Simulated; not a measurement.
# C₂H₄OSTeZn: one molecule under many settings, part 2 of 2

Gaussian basis; the settings change from run to run. The steps go on from the part before.

**6. wPBEh/def2-TZVPP**

This run has charge -1, multiplicity 2, restricted open-shell orbitals, atoms shaken by 0.03 Å.

Input file in.yaml:

```yaml
crystal:
  periodic: [false, false, false]
  atoms:
    - {symbol: S, position_ang: [-1.418212, -0.377244, 1.321192]}
    - {symbol: C, position_ang: [-0.094900, -0.802695, 0.346979]}
    - {symbol: Te, position_ang: [0.444011, -2.734645, 0.436306]}
    - {symbol: C, position_ang: [0.566120, 0.113403, -0.527721]}
    - {symbol: O, position_ang: [0.194439, 1.400460, -0.523170]}
    - {symbol: Zn, position_ang: [-1.272387, 1.984981, 0.474651]}
    - {symbol: H, position_ang: [1.666778, -2.559857, -0.728557]}
    - {symbol: H, position_ang: [0.484091, -0.330898, -1.528358]}
    - {symbol: H, position_ang: [1.607968, 0.035038, -0.250194]}
    - {symbol: H, position_ang: [-2.210912, 3.107950, 0.971296]}
basis:
  gaussian: {orbitals: def2-TZVPP}
total_charge: -1
magnetization: {spin_polarized: false, initial_magnetization: 1}
hamiltonian: {xc: {name: wPBEh}}
```

Launch:

```bash
$ dft run in.yaml --threads 2 --pin off --events-out ev --progress --plain --max-ram 22528MiB --backend cuda --devices 0, --max-vram 18GiB
```

Output:

```text
Functional definition: wPBEh
  name "wPBEh"
  cite "Heyd, Scuseria & Ernzerhof, J. Chem. Phys. 118, 8207 (2003) doi:10.1063/1.1564060"
  cite "Krukau, Vydrov, Izmaylov & Scuseria, J. Chem. Phys. 125, 224106 (2006) doi:10.1063/1.2404663"
  cite "Heyd & Scuseria, J. Chem. Phys. 120, 7274 (2004) doi:10.1063/1.1668634"
  cite "Ernzerhof & Perdew, J. Chem. Phys. 109, 3313 (1998) doi:10.1063/1.476928"
  cite "Perdew, Burke & Ernzerhof, Phys. Rev. Lett. 77, 3865 (1996) doi:10.1103/PhysRevLett.77.3865"
  parent pbe
  parameter a = 0.25
  parameter omega = 0.11/bohr
  exchange = wpbe_x - a*pbe_x_sr(omega) + a*exact_x_sr(omega)
  correlation = pbe_c
2084 factors; their error is unknown
115 factors; integrals over basis functions are off by at most 2.3e-6 eV
mean field evaluation 1: about -70717.4662 eV, gradient 5.9e1 eV
mean field evaluation 2: about -70687.2963 eV, gradient 1.4e2 eV
mean field evaluation 4: about -70723.0320 eV, gradient 9.6e0 eV
mean field evaluation 8: about -70723.1523 eV, gradient 1.7e-1 eV
mean field evaluation 16: about -70723.3885 eV, gradient 2.4e-3 eV
mean field evaluation 32: about -70709.6438 eV, gradient 5.7e1 eV
mean field -70723.38847465 eV, -2599.0365884090 hartree, gradient 2.4e-5 eV, S^2 0.750000; 1 other end points of the search recorded, 0 dependent functions left out
reference -70723.38852379 eV, -2599.0365902149 hartree; 48, 47 occupied and 257, 258 virtual orbitals, 2084 factors
Total energy: -70723.38852379 eV, -2599.0365902149 hartree
```

Wall time 7 s (1 × H100 (card shared with other runs) with 2 threads of AMD EPYC 7R13, shared host); peak host memory 0.95 GiB.

**7. wB97/def2-SVP**

Input file in.yaml:

```yaml
crystal:
  periodic: [false, false, false]
  atoms:
    - {symbol: S, position_ang: [-1.410042, -0.347952, 1.307785]}
    - {symbol: C, position_ang: [-0.156997, -0.810463, 0.361550]}
    - {symbol: Te, position_ang: [0.447949, -2.793493, 0.397763]}
    - {symbol: C, position_ang: [0.577566, 0.153700, -0.539465]}
    - {symbol: O, position_ang: [0.154777, 1.431766, -0.533364]}
    - {symbol: Zn, position_ang: [-1.259578, 2.009636, 0.519322]}
    - {symbol: H, position_ang: [1.660845, -2.543856, -0.712178]}
    - {symbol: H, position_ang: [0.523110, -0.303722, -1.547797]}
    - {symbol: H, position_ang: [1.642530, 0.060382, -0.246187]}
    - {symbol: H, position_ang: [-2.180160, 3.143991, 0.992580]}
basis:
  gaussian: {orbitals: def2-SVP}
hamiltonian: {xc: {name: wB97}}
```

Launch:

```bash
$ dft run in.yaml --threads 2 --pin off --events-out ev --progress --plain --max-ram 22528MiB --backend cpu
```

Output:

```text
Functional definition: wB97
  name "wB97"
  cite "Chai & Head-Gordon, J. Chem. Phys. 128, 084106 (2008) doi:10.1063/1.2834918"
  cite "Becke, J. Chem. Phys. 107, 8554 (1997) doi:10.1063/1.475007"
  parameter omega = 0.4/bohr
  parameter cx1 = 1.13116
  parameter cx2 = -2.74915
  parameter cx3 = 12.0900
  parameter cx4 = -5.71642
  parameter css1 = -2.55352
  parameter css2 = 11.8926
  parameter css3 = -26.9452
  parameter css4 = 17.0927
  parameter cos1 = 3.99051
  parameter cos2 = -17.0066
  parameter cos3 = 1.07292
  parameter cos4 = 8.88211
  # The coefficients of nought are those of the uniform gas.
  exchange = spin_sum(e_x_unif_sr(omega)*poly(b97_u_x, 1, cx1, cx2, cx3, cx4)) + exact_x_lr(omega)
  correlation = spin_sum(e_c_pw_same_spin*poly(b97_u_same, 1, css1, css2, css3, css4))
      + integral(e_c_pw_opposite_spin*poly(b97_u_opposite, 1, cos1, cos2, cos3, cos4))
1574 factors; their error is unknown
416 factors; integrals over basis functions are off by at most 5.1e-5 eV
mean field evaluation 1: about -70719.7070 eV, gradient 5.0e1 eV
mean field evaluation 2: about -70717.5804 eV, gradient 6.4e1 eV
mean field evaluation 4: about -70724.5796 eV, gradient 2.8e0 eV
mean field evaluation 8: about -70724.6040 eV, gradient 1.0e-1 eV
mean field evaluation 16: about -70724.5323 eV, gradient 4.6e-4 eV
mean field -70724.53233098 eV, -2599.0786243539 hartree, gradient 8.6e-5 eV, S^2 0.000000; 0 other end points of the search recorded, 0 dependent functions left out
reference -70724.53231762 eV, -2599.0786238626 hartree; 47, 47 occupied and 90, 90 virtual orbitals, 1574 factors
Total energy: -70724.53231762 eV, -2599.0786238626 hartree
```

It took 8 s on 2 threads of AMD EPYC 7R13, shared host.

**8. wB97X/def2-TZVP**

Changes to in.yaml since step 7:

```diff
@@ -14,3 +14,4 @@
 basis:
-  gaussian: {orbitals: def2-SVP}
-hamiltonian: {xc: {name: wB97}}
+  gaussian: {orbitals: def2-TZVP}
+hamiltonian: {xc: {name: wB97X}}
+output: {forces: true}
```

Launched as before.

Output:

```text
Functional definition: wB97X
  name "wB97X"
  cite "Chai & Head-Gordon, J. Chem. Phys. 128, 084106 (2008) doi:10.1063/1.2834918"
  cite "Becke, J. Chem. Phys. 107, 8554 (1997) doi:10.1063/1.475007"
  parameter omega = 0.3/bohr
  parameter cx = 0.157706
  parameter cx1 = 0.726479
  parameter cx2 = 1.04760
  parameter cx3 = -5.70635
  parameter cx4 = 13.2794
  parameter css1 = -4.33879
  parameter css2 = 18.2308
  parameter css3 = -31.7430
  parameter css4 = 17.2901
  parameter cos1 = 2.37031
  parameter cos2 = -11.3995
  parameter cos3 = 6.58405
  parameter cos4 = -3.78132
  # The coefficients of nought are those of the uniform gas.
  exchange = spin_sum(e_x_unif_sr(omega)*poly(b97_u_x, 1 - cx, cx1, cx2, cx3, cx4)) + cx*exact_x_sr(omega)
      + exact_x_lr(omega)
  correlation = spin_sum(e_c_pw_same_spin*poly(b97_u_same, 1, css1, css2, css3, css4))
      + integral(e_c_pw_opposite_spin*poly(b97_u_opposite, 1, cos1, cos2, cos3, cos4))
1866 factors; their error is unknown
389 factors; integrals over basis functions are off by at most 3.1e-5 eV
mean field evaluation 1: about -70731.2761 eV, gradient 5.9e1 eV
mean field evaluation 2: about -70725.4814 eV, gradient 9.0e1 eV
mean field evaluation 4: about -70737.4163 eV, gradient 3.8e0 eV
mean field evaluation 8: about -70737.4578 eV, gradient 2.7e-1 eV
mean field evaluation 16: about -70737.5617 eV, gradient 8.5e-4 eV
mean field -70737.56170928 eV, -2599.5574451746 hartree, gradient 7.5e-5 eV, S^2 0.000000; 0 other end points of the search recorded, 0 dependent functions left out
the calculation of the forces begins
reference -70737.56166596 eV, -2599.5574435826 hartree; 47, 47 occupied and 205, 205 virtual orbitals, 1866 factors
Total energy: -70737.56166596 eV, -2599.5574435826 hartree
Atom 0 at    -1.410042    -0.347952     1.307785 Å, force     0.173584    -0.074334    -0.128071 eV/Å
Atom 1 at    -0.156997    -0.810463     0.361550 Å, force    -0.221021    -0.007018     0.191918 eV/Å
Atom 2 at     0.447949    -2.793493     0.397763 Å, force     0.095096    -0.042798    -0.069604 eV/Å
Atom 3 at     0.577566     0.153700    -0.539465 Å, force     0.220982    -0.198780    -0.134546 eV/Å
Atom 4 at     0.154777     1.431766    -0.533364 Å, force    -0.137030     0.241562     0.050042 eV/Å
Atom 5 at    -1.259578     2.009636     0.519322 Å, force    -0.010631     0.110668    -0.021899 eV/Å
Atom 6 at     1.660845    -2.543856    -0.712178 Å, force    -0.073190    -0.023521     0.069055 eV/Å
Atom 7 at     0.523110    -0.303722    -1.547797 Å, force    -0.015498     0.027791     0.058945 eV/Å
Atom 8 at     1.642530     0.060382    -0.246187 Å, force    -0.066106     0.011536     0.000595 eV/Å
Atom 9 at    -2.180160     3.143991     0.992580 Å, force     0.033812    -0.045106    -0.016434 eV/Å
Dipole moment:     0.322301    -0.851679    -0.038573 e Å
```

Wall time 25 s (2 threads of AMD EPYC 7R13, shared host); peak memory 1.3 GiB.

Largest force 0.326 eV/Å, dipole 4.38 D.

**9. BLYP/STO-3G**

Changes to in.yaml since step 8:

```diff
@@ -14,4 +14,3 @@
 basis:
-  gaussian: {orbitals: def2-TZVP}
-hamiltonian: {xc: {name: wB97X}}
-output: {forces: true}
+  gaussian: {orbitals: STO-3G}
+hamiltonian: {xc: {name: BLYP}}
```

Launched as before.

Output:

```text
Functional definition: BLYP
  name "BLYP"
  cite "Becke, Phys. Rev. A 38, 3098 (1988) doi:10.1103/PhysRevA.38.3098"
  cite "Lee, Yang & Parr, Phys. Rev. B 37, 785 (1988) doi:10.1103/PhysRevB.37.785"
  parameter beta = 0.0042
  parameter a = 0.04918
  parameter b = 0.132
  parameter c = 0.2533
  parameter d = 0.349
  exchange = b88_x(beta = beta)
  correlation = lyp_c(a = a, b = b, c = c, d = d)
831 factors; integrals over basis functions are off by at most 3.8e-4 eV
mean field evaluation 1: about -239869.9338 eV, gradient 3.1e2 eV
mean field evaluation 2: about -240208.0153 eV, gradient 1.8e2 eV
mean field evaluation 4: about -240634.1935 eV, gradient 1.9e2 eV
mean field evaluation 8: about -240633.9675 eV, gradient 1.9e2 eV
mean field evaluation 16: about -240908.2392 eV, gradient 3.6e-1 eV
mean field evaluation 32: about -240907.8875 eV, gradient 8.1e-6 eV
mean field evaluation 64: about -240906.0317 eV, gradient 1.7e1 eV
mean field evaluation 96: about -240902.7748 eV, gradient 2.9e1 eV
mean field evaluation 128: about -240907.8540 eV, gradient 3.0e-1 eV
mean field evaluation 160: about -240907.7434 eV, gradient 5.7e-1 eV
mean field -240907.88754539 eV, -8853.2015740619 hartree, gradient 8.1e-6 eV, S^2 0.000000; 8 other end points of the search recorded, 0 dependent functions left out
reference -240907.88784356 eV, -8853.2015850196 hartree; 61, 61 occupied and 12, 12 virtual orbitals, 831 factors
Total energy: -240907.88784356 eV, -8853.2015850196 hartree
```

Wall time 11 s (2 threads of AMD EPYC 7R13, shared host).

**10. B2GP-PLYP/def2-SVPD**

Options: charge -1, multiplicity 2.

Changes to in.yaml since step 9:

```diff
@@ -14,3 +14,5 @@
 basis:
-  gaussian: {orbitals: STO-3G}
-hamiltonian: {xc: {name: BLYP}}
+  gaussian: {orbitals: def2-SVPD}
+total_charge: -1
+magnetization: {spin_polarized: true, initial_magnetization: 1}
+hamiltonian: {xc: {name: B2GP-PLYP}}
```

Launched as before.

Output:

```text
Functional definition: B2GP-PLYP
  name "B2GP-PLYP"
  cite "Karton, Tarnopolsky, Lamère, Schatz & Martin, J. Phys. Chem. A 112, 12868 (2008) doi:10.1021/jp801805p"
  cite "Becke, Phys. Rev. A 38, 3098 (1988) doi:10.1103/PhysRevA.38.3098"
  cite "Lee, Yang & Parr, Phys. Rev. B 37, 785 (1988) doi:10.1103/PhysRevB.37.785"
  parameter a = 0.65
  parameter c = 0.36
  exchange = (1 - a)*b88_x + a*exact_x
  correlation = (1 - c)*lyp_c + c*(mp2_os + mp2_ss)
1948 factors; integrals over basis functions are off by at most 9.2e-4 eV
mean field evaluation 1: about -70675.6536 eV, gradient 2.3e1 eV
mean field evaluation 2: about -70675.7434 eV, gradient 2.3e1 eV
mean field evaluation 4: about -70678.0219 eV, gradient 3.1e0 eV
mean field evaluation 8: about -70678.0959 eV, gradient 2.3e-1 eV
mean field evaluation 16: about -70678.0972 eV, gradient 1.8e-3 eV
mean field -70678.09715946 eV, -2597.3721632752 hartree, gradient 9.5e-6 eV, S^2 0.766030; 0 other end points of the search recorded, 0 dependent functions left out
17 core orbitals not correlated, not the lowest: weight in the atoms' cores, before any rotation towards them, 1.000 or more for the frozen orbitals, at most 0.000 for the correlated occupied ones
reference -70678.09730126 eV, -2597.3721684863 hartree; 31, 30 occupied and 143, 144 virtual orbitals, 1948 factors
second order -36.09991596 eV of doubles, -0.00000000 eV of singles
Total energy: -70691.09327101 eV, -2597.8497615655 hartree
```

Wall time 21 s (2 threads of AMD EPYC 7R13, shared host); peak memory 1.1 GiB.

⟨S²⟩ 0.766.

**11. The runs in one table**

| level | charge | multiplicity | geometry | functions | energy (eV) | time |
| --- | --- | --- | --- | --- | --- | --- |
| r2SCAN/ANO-RCC-VTZP | 0 | 1 | relaxed | 307 | -248783.284 | 4.7 s |
| wPBEh/ANO-RCC-VTZP | 0 | 1 | shaken | 307 | -248766.296 | 9.6 s |
| CCSD/def2-TZVP | 0 | 1 | relaxed | 252 | -70670.528 | 3.4 s |
| SPW92/def2-SVP | 0 | 1 | shaken | 137 | -70559.785 | 2.2 s |
| wPBEh/def2-TZVPP | -1 | 2 | shaken | 305 | -70723.389 | 7 s |
| wB97/def2-SVP | 0 | 1 | relaxed | 137 | -70724.532 | 8 s |
| wB97X/def2-TZVP | 0 | 1 | relaxed | 252 | -70737.562 | 25 s |
| BLYP/STO-3G | 0 | 1 | relaxed | 73 | -240907.888 | 11 s |
| B2GP-PLYP/def2-SVPD | -1 | 2 | relaxed | 191 | -70691.093 | 21 s |

**12. Outcome**

This closing draws on all 2 parts.

```
                                         quantity                  value
                                             runs                      9
                                         quickest  SPW92/def2-SVP, 2.2 s
                                          slowest  wB97X/def2-TZVP, 25 s
spread of total energies, same state and geometry            178112.8 eV
```

What this shows: Run time spans a factor of 12, from SPW92/def2-SVP to wB97X/def2-TZVP. The jobs differ in tasks and options as well as level. Total energies at one charge and spin differ by 178113 eV between levels, so only differences within one level mean anything. Some of these runs are scalar-relativistic and others not, which shifts the totals of all-electron atoms past neon by eV; core potentials, where a basis has them, take the core out of the total altogether. At the PBE0-D4/def2-TZVP geometry and in the same state, runs without warnings or point charges leave forces up to 0.33 eV/Å (wB97X/def2-TZVP), against 7.4 eV/Å where the atoms were moved.
